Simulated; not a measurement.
# Th: how much relativity matters

What happens to Th at a fixed cell under these changes: no relativity; spin-orbit coupling on?

Method: DFT, at the level named in each step.

### Step 1. The starting structure

The structure is cubic, space group Im-3m (No. 229). The conventional cell has a = 4.110 Å, b = 4.110 Å, c = 4.110 Å, α = 90.00°, β = 90.00°, γ = 90.00°. Th (site symmetry m-3m) has 8 Th at 3.56 Å as nearest neighbours.

Structure file:

```cif
data_structure
_symmetry_space_group_name_H-M 'P 1'
_symmetry_Int_Tables_number 1
_cell_length_a 3.5594
_cell_length_b 3.5594
_cell_length_c 3.5594
_cell_angle_alpha 109.471
_cell_angle_beta 109.471
_cell_angle_gamma 109.471
_cell_volume 34.71
loop_
_atom_site_label
_atom_site_type_symbol
_atom_site_fract_x
_atom_site_fract_y
_atom_site_fract_z
_atom_site_occupancy
Th1 Th 0.00000 0.00000 0.00000 1
```

The geometry is a database entry used as it stands. It may stem from high pressure or temperature, or be incomplete, so it serves as a test cell.

### Step 2. No relativity, LAPW

Input file input.yaml:

```yaml
crystal:
  lattice:
    - [-2.055, 2.055, 2.055]
    - [2.055, -2.055, 2.055]
    - [2.055, 2.055, -2.055]
  atoms:
    - { symbol: Th, position: [0.0, 0.0, 0.0] }
kpoints:
  mp_grid: { grid: [14, 14, 14] }
  band_path:
    path:
      - [0.0, 0.0, 0.0]
      - [0.5, -0.5, 0.5]
      - [0.0, 0.0, 0.5]
      - [0.0, 0.0, 0.0]
      - [0.25, 0.25, 0.25]
      - [0.5, -0.5, 0.5]
      - [0.25, 0.25, 0.25]
      - [0.0, 0.0, 0.5]
    npoints: 5
scf:
  occupations: { method: fermi_dirac, width: 0.03 }
hamiltonian:
  xc: pbe
  pseudopotentials:
    kind: all_electron
    lapw: { basis_error: 0.001 }
    relativity: none
output:
  forces: true
  stress: true
  eigenvalues: true
```

Command:

```
> dft run input.yaml --threads 1 --pin off --max-ram 2048MiB --backend cpu --events-out ev --progress --plain --runs-dir out
```

What it wrote:

```text
LAPW: plane waves up to 5.926 Å⁻¹, error target 1.0e-3 eV per atom; Th in spheres of 1.780 Å, 30 of its electrons in bands, Dirac shells []
Engine: dft
Pseudopotentials: kind: all_electron
Pseudopotential: Th, LAPW, valence charge 30, Schrödinger's equation, point nucleus
Functional definition: PBE
  parameter kappa = 0.804
  parameter beta = 0.06672455060314922
  exchange = pbe_x(kappa = kappa, mu = beta*pi^2/3)
  correlation = pbe_c(beta = beta)
Crystal: 1 atoms, lattice volume = 34.713 Å³
Basis set: ecut = 133.81243866153503 eV, 135 PW (Γ), exchange–correlation at level 2
Bands: 19, of which v1, the nominal top of the filled ones, is band 15 counted from 1 (14 counted from 0)
Symmetry: 48 space group operations
Space group: Im-3m (ITA 229), of the structure as read, at distance tolerance 3.3e-5 Å
k-points: 104 of 2744
Non-local potential: Th, projectors of the file, none
Initial density: superposition of atomic densities (chi_scale 0.1, normalization cell)
Initial wavefunctions: plane waves of lowest kinetic energy (no species holds an atomic orbital)
Functional: x = pbe(κ = 0.804, μ = 0.2195149727645171), c = pbe(β = 0.06672455060314922)
iter 1 solved again at ethr=3.36e-3 eV; its pass at ethr=1.00e-1 eV (dr2=1.01e0 eV) is discarded
SCF iter   1: F=—  HF=-662983.305835 eV  |F-HF|=—  |Δ(HF+E_count)|=         —  Δρ=5.08e-2  dr2=1.01e0  ethr=3.36e-3  ⟨swp⟩=2.0  Hψ=22800  notcnv=0
automatic band count: the SCF goes on with 23 bands, as 19 were too few: the levels above may hold too much charge
preconditioner: auto → Kerker (q_TF=auto, 2.663 Å⁻¹)  [metal: Δε(μ)=0.001 eV  Ē_g=9.115 eV  σ=0.030 eV  W_gap=0.01  n_scr=12 (ndim 8)  ℏωp=19.9 eV  f_vac=0.000  D(μ)=23.00/eV (n_scr^D=766)]
SCF iter   2: F=—  HF=-662987.612545 eV  |F-HF|=—  |Δ(HF+E_count)|=    4.31e0  Δρ=3.64e-2  dr2=4.31e-1  ethr=3.36e-3  ⟨swp⟩=3.1  Hψ=8730  notcnv=0
SCF iter   3: F=—  HF=-662979.611129 eV  |F-HF|=—  |Δ(HF+E_count)|=    8.00e0  Δρ=1.53e-2  dr2=7.19e-2  ethr=1.44e-3  ⟨swp⟩=3.0  Hψ=8493  notcnv=0
SCF iter   4: F=—  HF=-662978.689751 eV  |F-HF|=—  |Δ(HF+E_count)|=   9.21e-1  Δρ=1.08e-2  dr2=4.32e-2  ethr=2.40e-4  ⟨swp⟩=3.0  Hψ=8408  notcnv=0
SCF iter   5: F=—  HF=-662978.592147 eV  |F-HF|=—  |Δ(HF+E_count)|=         —  Δρ=5.04e-3  dr2=1.07e-2  ethr=1.44e-4  ⟨swp⟩=2.0  Hψ=7384  notcnv=0
the basis was enlarged: its passes take 1.8 MiB over the memory plan, 1 of 1 planned eigensolver slots
iter 6 solved again at ethr=2.50e-6 eV; its pass at ethr=3.57e-5 eV (dr2=7.49e-4 eV) is discarded
SCF iter   6: F=—  HF=-662978.570565 eV  |F-HF|=—  |Δ(HF+E_count)|=   2.16e-2  Δρ=1.08e-3  dr2=7.48e-4  ethr=2.50e-6  ⟨swp⟩=2.0  Hψ=11929  notcnv=0
SCF iter   7: F=—  HF=-662978.570569 eV  |F-HF|=—  |Δ(HF+E_count)|=   4.27e-6  Δρ=5.64e-4  dr2=1.63e-4  ethr=2.49e-6  ⟨swp⟩=2.0  Hψ=7171  notcnv=0
SCF iter   8: F=—  HF=-662978.570654 eV  |F-HF|=—  |Δ(HF+E_count)|=   8.47e-5  Δρ=2.28e-4  dr2=9.42e-6  ethr=5.44e-7  ⟨swp⟩=2.0  Hψ=7171  notcnv=0
SCF iter   9: F=—  HF=-662978.570611 eV  |F-HF|=—  |Δ(HF+E_count)|=   4.35e-5  Δρ=7.89e-5  dr2=2.72e-6  ethr=3.14e-8  ⟨swp⟩=3.0  Hψ=7415  notcnv=0
SCF iter  10: F=—  HF=-662978.570604 eV  |F-HF|=—  |Δ(HF+E_count)|=   7.11e-6  Δρ=1.78e-5  dr2=8.64e-8  ethr=9.06e-9  ⟨swp⟩=2.1  Hψ=7185  notcnv=0
SCF iter  11: F=—  HF=-662978.570604 eV  |F-HF|=—  |Δ(HF+E_count)|=   5.32e-8  Δρ=7.40e-6  dr2=1.39e-8  ethr=2.88e-10  ⟨swp⟩=2.0  Hψ=7175  notcnv=0
SCF iter  12: F=-662978.570604 eV  HF=-662978.570604 eV  |F-HF|=1.25e-8  |Δ(HF+E_count)|=   2.26e-8  Δρ=1.40e-6  dr2=6.00e-10  ethr=4.62e-11  ⟨swp⟩=2.3  Hψ=7200  notcnv=0
SCF 1 converged in 12 iterations: F = -662978.570604 eV  dr2 = 6.00e-10
NSCF: frozen V_eff on 36 k-points
SCF converged after 12 iterations
Free energy (F): -662978.570604 eV
Harris-Foulkes:  -662978.570604 eV  (|F-HF|=1.25e-8)
Internal energy: -662978.554487 eV  (E = F + TS)
E sigma→0 (E₀):  -662978.562545 eV
Entropy (-TS):   -0.016117 eV (-16.117 meV/atom)
Fermi energy:    19.166713 eV
--- Per-component energies (eV) ---
  E_band       = -1835.403318
  E_kinetic    = 662831.386210
  E_xc         = -11435.513169
  E_electrostatic = -1314374.427527  (all electrons and nuclei)
  E_smearing   = -0.016117  (= −TS)
  E_closure    = 0.000000  (closes the sum)
  E_atoms      = -662966.662806  (free atoms, spherical and without spin; not in F)
  Σ components = -662978.570604   (vs F -662978.570604, Δ=0.00e0)
  Basis errors (estimates in eV, not in F): energy 8.8e-4 per atom: plane waves 8.5e-4 (4.5e-4 summed), levels above the bands 7.0e-29, relativity 0.0e0, radial functions 3.3e-5, core shells 1.3e-9; eigenvalues (radial functions only) 8.3e-7; not estimated: angular momenta, meshes, grids; target (lapw.basis_error) 1.0e-3; muffin-tin radii Th 1.780 Å
--- Forces (eV/Å), atoms counted from 1 ---
  atom   1  Th    -0.00000000     0.00000000     0.00000000
  max |Σ_I F_I| component: 1.31e-30 eV/Å
--- Stress (GPa, compression-positive) ---
      -13.204655      -0.000000      -0.000000
       -0.000000     -13.204655       0.000000
       -0.000000       0.000000     -13.204655
  P = ⅓ Tr σ = -13.2047 GPa (-132.047 kbar)
--- Band table (eV; the first three rows and the last of 104) ---
  k-point 0: bands = ["-192.9630", "-146.5667", "-146.5667", "-146.5667", "-66.2827", "-66.2827", "-66.2735", "-66.2735", "-66.2735", "-7.6344", "6.5523", "6.5523", "6.5523", "18.4410", "19.0905", "19.0905", "19.0905", "20.3585", "20.3585", "20.3585", "20.7560", "20.9122", "20.9122"]
  k-point 1: bands = ["-192.9630", "-146.5667", "-146.5667", "-146.5667", "-66.2827", "-66.2827", "-66.2735", "-66.2735", "-66.2735", "-7.6041", "6.3939", "6.5048", "6.5490", "18.6364", "19.0413", "19.0839", "19.0963", "20.2347", "20.2481", "20.3339", "20.5546", "20.8577", "21.0740"]
  k-point 2: bands = ["-192.9630", "-146.5667", "-146.5667", "-146.5667", "-66.2828", "-66.2827", "-66.2735", "-66.2734", "-66.2733", "-7.5176", "5.9700", "6.3751", "6.5398", "18.7929", "19.0644", "19.1133", "19.2142", "20.0218", "20.1096", "20.2785", "20.5141", "20.7142", "21.3909"]
  k-point 103: bands = ["-192.9630", "-146.5667", "-146.5667", "-146.5667", "-66.2831", "-66.2831", "-66.2725", "-66.2725", "-66.2725", "-6.4916", "4.7341", "4.7341", "4.7341", "16.9459", "16.9459", "19.3150", "19.7961", "19.7961", "19.7961", "20.4420", "20.4420", "20.4420", "26.7908"]
```

It took 5.5 s on 1 thread of AMD EPYC 9R45 (Zen 5), shared host; peak memory 0.34 GiB.

In short: pressure -13.20 GPa; no gap.

### Step 3. Spin-orbit coupling on, LAPW

input.yaml, as its differences from that of step 2:

```diff
@@ -24,6 +24,3 @@
   xc: pbe
-  pseudopotentials:
-    kind: all_electron
-    lapw: { basis_error: 0.001 }
-    relativity: none
+  pseudopotentials: { kind: all_electron, lapw: { basis_error: 0.001 } }
 output:
@@ -32 +29,4 @@
   eigenvalues: true
+magnetization:
+  noncollinear: true
+  spin_orbit: true
```

Command:

```
> dft run input.yaml --threads 1 --pin off --max-ram 2048MiB --backend cpu --events-out ev --progress --plain --runs-dir out
```

What it wrote:

```text
LAPW: plane waves up to 5.912 Å⁻¹, error target 1.0e-3 eV per atom; Dirac's equation on spinors; Th in spheres of 1.780 Å, 28 of its electrons in bands
[... 2 set-up lines as earlier in the session ...]
Pseudopotential: Th, LAPW, valence charge 28, Dirac's equation, gaussian nucleus
[... 5 set-up lines as earlier in the session ...]
non-collinear run that drives no moment, with spin-orbit: no starting moment large enough to seed its density (crystal.atoms[].spin), no starting occupations that ask for one, no magnetisation constraint and no magnetic field, so the semilocal B_xc is pinned to zero
Crystal: 1 atoms, lattice volume = 34.713 Å³
Basis set: ecut = 133.16433931332736 eV, 135 PW (Γ), exchange–correlation at level 2
Bands: 36, of which v1, the nominal top of the filled ones, is band 28 counted from 1 (27 counted from 0)
Symmetry: 48 space group operations + 48 with time reversal
Magnetic group: BNS 229.141 (UNI 1643), of the structure as read, at distance tolerance 3.3e-5 Å
k-points: 104 of 2744
[... 4 set-up lines as earlier in the session ...]
iter 1 solved again at ethr=3.95e-5 eV; its pass at ethr=1.00e-1 eV (dr2=1.10e-2 eV) is discarded
SCF iter   1: F=—  HF=-721722.184359 eV  |F-HF|=—  |Δ(HF+E_count)|=         —  Δρ=5.44e-3  dr2=1.11e-2  dr2_m=0.00e0 (ungated)  ethr=3.95e-5  |M|=0.00e0 ∫|m|=0.00e0 μB  β_m=0.30  ⟨swp⟩=3.4  Hψ=26302  notcnv=0
preconditioner: auto → Kerker (q_TF=auto, 2.632 Å⁻¹)  [metal: Δε(μ)=0.014 eV  Ē_g=9.866 eV  σ=0.030 eV  W_gap=0.11  n_scr=12 (ndim 8)  ℏωp=17.8 eV  f_vac=0.000  D(μ)=2.15/eV (n_scr^D=18)]
spin=Noncollinear: Kerker preconditioning applied to the charge; magnetization (m_x, m_y, m_z) channels mix plain (no charge-response kernel on spin).
SCF iter   2: F=—  HF=-721722.182847 eV  |F-HF|=—  |Δ(HF+E_count)|=   1.51e-3  Δρ=4.33e-3  dr2=7.51e-3  dr2_m=0.00e0 (ungated)  ethr=3.95e-5  |M|=0.00e0 ∫|m|=0.00e0 μB  β_m=0.61  ⟨swp⟩=2.0  Hψ=12114  notcnv=0
SCF iter   3: F=—  HF=-721722.182428 eV  |F-HF|=—  |Δ(HF+E_count)|=   4.20e-4  Δρ=1.71e-3  dr2=1.61e-3  dr2_m=0.00e0 (ungated)  ethr=2.68e-5  |M|=0.00e0 ∫|m|=0.00e0 μB  β_m=0.74  ⟨swp⟩=2.0  Hψ=12374  notcnv=0
SCF iter   4: F=—  HF=-721722.182515 eV  |F-HF|=—  |Δ(HF+E_count)|=   8.76e-5  Δρ=6.76e-4  dr2=2.99e-4  dr2_m=0.00e0 (ungated)  ethr=5.74e-6  |M|=0.00e0 ∫|m|=0.00e0 μB  β_m=0.83  ⟨swp⟩=2.0  Hψ=12180  notcnv=0
iter 5 solved again at ethr=6.86e-8 eV; its pass at ethr=1.07e-6 eV (dr2=1.92e-5 eV) is discarded
SCF iter   5: F=—  HF=-721722.182524 eV  |F-HF|=—  |Δ(HF+E_count)|=   8.55e-6  Δρ=2.16e-4  dr2=1.92e-5  dr2_m=0.00e0 (ungated)  ethr=6.86e-8  |M|=0.00e0 ∫|m|=0.00e0 μB  β_m=0.85  ⟨swp⟩=2.0  Hψ=19640  notcnv=0
SCF iter   6: F=—  HF=-721722.182522 eV  |F-HF|=—  |Δ(HF+E_count)|=   1.87e-6  Δρ=9.14e-5  dr2=2.80e-6  dr2_m=0.00e0 (ungated)  ethr=6.85e-8  |M|=0.00e0 ∫|m|=0.00e0 μB  β_m=0.92  ⟨swp⟩=2.0  Hψ=12108  notcnv=0
SCF iter   7: F=-721722.182522 eV  HF=-721722.182522 eV  |F-HF|=3.56e-8  |Δ(HF+E_count)|=   2.92e-7  Δρ=1.49e-5  dr2=7.01e-8  dr2_m=0.00e0 (ungated)  ethr=9.99e-9  |M|=0.00e0 ∫|m|=0.00e0 μB  ⟨swp⟩=2.0  Hψ=12108  notcnv=0
SCF 1 converged in 7 iterations: F = -721722.182522 eV  dr2 = 7.01e-8
NSCF: frozen V_eff on 36 k-points
SCF converged after 7 iterations
Magnetization: |M| = 0.0000 μB,  M = (+0.0000, +0.0000, +0.0000) μB
Absolute magnetization: 0.0000 μB (∫|m|)
  site 0: m = (+0.0000, +0.0000, +0.0000) μB, |m| = 0.0000 μB  (R = 1.78 Å)
Free energy (F): -721722.182522 eV
Harris-Foulkes:  -721722.182522 eV  (|F-HF|=3.56e-8)
Internal energy: -721722.176279 eV  (E = F + TS)
E sigma→0 (E₀):  -721722.179400 eV
Entropy (-TS):   -0.006243 eV (-6.243 meV/atom)
Fermi energy:    19.326784 eV
--- Per-component energies (eV) ---
  E_band       = -1609.852996
  E_kinetic    = 872812.753979
  E_xc         = -12507.494436
  E_electrostatic = -1582027.435822  (all electrons and nuclei)
  E_smearing   = -0.006243  (= −TS)
  E_closure    = 0.000000  (closes the sum)
  E_atoms      = -721715.008693  (free atoms, spherical and without spin; not in F)
  Σ components = -721722.182522   (vs F -721722.182522, Δ=0.00e0)
  Basis errors (estimates in eV, not in F): energy 3.5e-4 per atom: plane waves 3.3e-4 (1.8e-4 summed), levels above the bands 5.4e-26, relativity 4.4e-7, radial functions 2.1e-5, core shells 4.6e-7; eigenvalues (radial functions only) 9.2e-7; not estimated: angular momenta, meshes, grids; target (lapw.basis_error) 1.0e-3; muffin-tin radii Th 1.780 Å
--- Forces (eV/Å), atoms counted from 1 ---
  atom   1  Th    -0.00000000     0.00000000    -0.00000000
  max |Σ_I F_I| component: 1.37e-29 eV/Å
--- Stress (GPa, compression-positive) ---
       -3.455087       0.000000      -0.000000
        0.000000      -3.455087      -0.000000
       -0.000000      -0.000000      -3.455087
  P = ⅓ Tr σ = -3.4551 GPa (-34.551 kbar)
--- Band table (eV; the first three rows and the last of 104) ---
  k-point 0: bands = ["-198.5407", "-198.5407", "-152.1652", "-152.1652", "-152.1652", "-152.1652", "-68.5166", "-68.5166", "-68.5166", "-68.5166", "-61.6960", "-61.6960", "-61.6960", "-61.6960", "-61.6927", "-61.6927", "-20.1138", "-20.1138", "-3.2775", "-3.2775", "4.8690", "4.8690", "4.8690", "4.8690", "14.6962", "14.6962", "20.4304", "20.4304", "20.4642", "20.4642", "20.4642", "20.4642", "20.5223", "20.5223", "20.5223", "20.5223"]
  k-point 1: bands = ["-198.5407", "-198.5407", "-152.1652", "-152.1652", "-152.1652", "-152.1652", "-68.5166", "-68.5166", "-68.5165", "-68.5165", "-61.6960", "-61.6960", "-61.6960", "-61.6960", "-61.6927", "-61.6927", "-20.1050", "-20.1050", "-3.3010", "-3.3010", "4.7568", "4.7568", "4.8487", "4.8487", "14.9145", "14.9145", "20.0793", "20.0793", "20.1133", "20.1133", "20.4807", "20.4807", "20.6163", "20.6163", "20.8368", "20.8368"]
  k-point 2: bands = ["-198.5407", "-198.5407", "-152.1652", "-152.1652", "-152.1652", "-152.1652", "-68.5165", "-68.5165", "-68.5165", "-68.5165", "-61.6960", "-61.6960", "-61.6959", "-61.6959", "-61.6926", "-61.6926", "-20.0802", "-20.0802", "-3.3672", "-3.3672", "4.4633", "4.4633", "4.7932", "4.7932", "15.4908", "15.4908", "19.6472", "19.6472", "19.7169", "19.7169", "20.4576", "20.4576", "20.7862", "20.7862", "21.0858", "21.0858"]
  k-point 103: bands = ["-198.5407", "-198.5407", "-152.1652", "-152.1652", "-152.1652", "-152.1652", "-68.5161", "-68.5161", "-68.5161", "-68.5161", "-61.6957", "-61.6957", "-61.6957", "-61.6957", "-61.6912", "-61.6912", "-19.7996", "-19.7996", "-3.9845", "-3.9845", "3.2695", "3.2695", "3.2695", "3.2695", "16.7314", "16.7314", "16.7314", "16.7314", "20.8274", "20.8274", "21.1623", "21.1623", "21.2315", "21.2315", "21.2315", "21.2315"]
```

It took 27 s on 1 thread of AMD EPYC 9R45 (Zen 5), shared host; peak memory 0.49 GiB.

Read from it: pressure -3.46 GPa; no gap.

Levels at the path's labelled points, in eV from the Fermi level:

| point | band 25 | band 26 | band 27 | band 28 | band 29 | band 30 | band 31 |
| --- | --- | --- | --- | --- | --- | --- | --- |
| Γ | -4.63 | -4.63 | 1.10 | 1.10 | 1.14 | 1.14 | 1.14 |
| H | -2.60 | -2.60 | -2.60 | -2.60 | 1.50 | 1.50 | 1.84 |
| N | -2.75 | -2.75 | -0.73 | -0.73 | 1.16 | 1.16 | 1.52 |
| Γ | -4.63 | -4.63 | 1.10 | 1.10 | 1.14 | 1.14 | 1.14 |
| P | -0.46 | -0.46 | 0.74 | 0.74 | 0.74 | 0.74 | 1.56 |
| H | -2.60 | -2.60 | -2.60 | -2.60 | 1.50 | 1.50 | 1.84 |
| P | -0.46 | -0.46 | 0.74 | 0.74 | 0.74 | 0.74 | 1.56 |
| N | -2.75 | -2.75 | -0.73 | -0.73 | 1.16 | 1.16 | 1.52 |

[end of part 1 of 2]
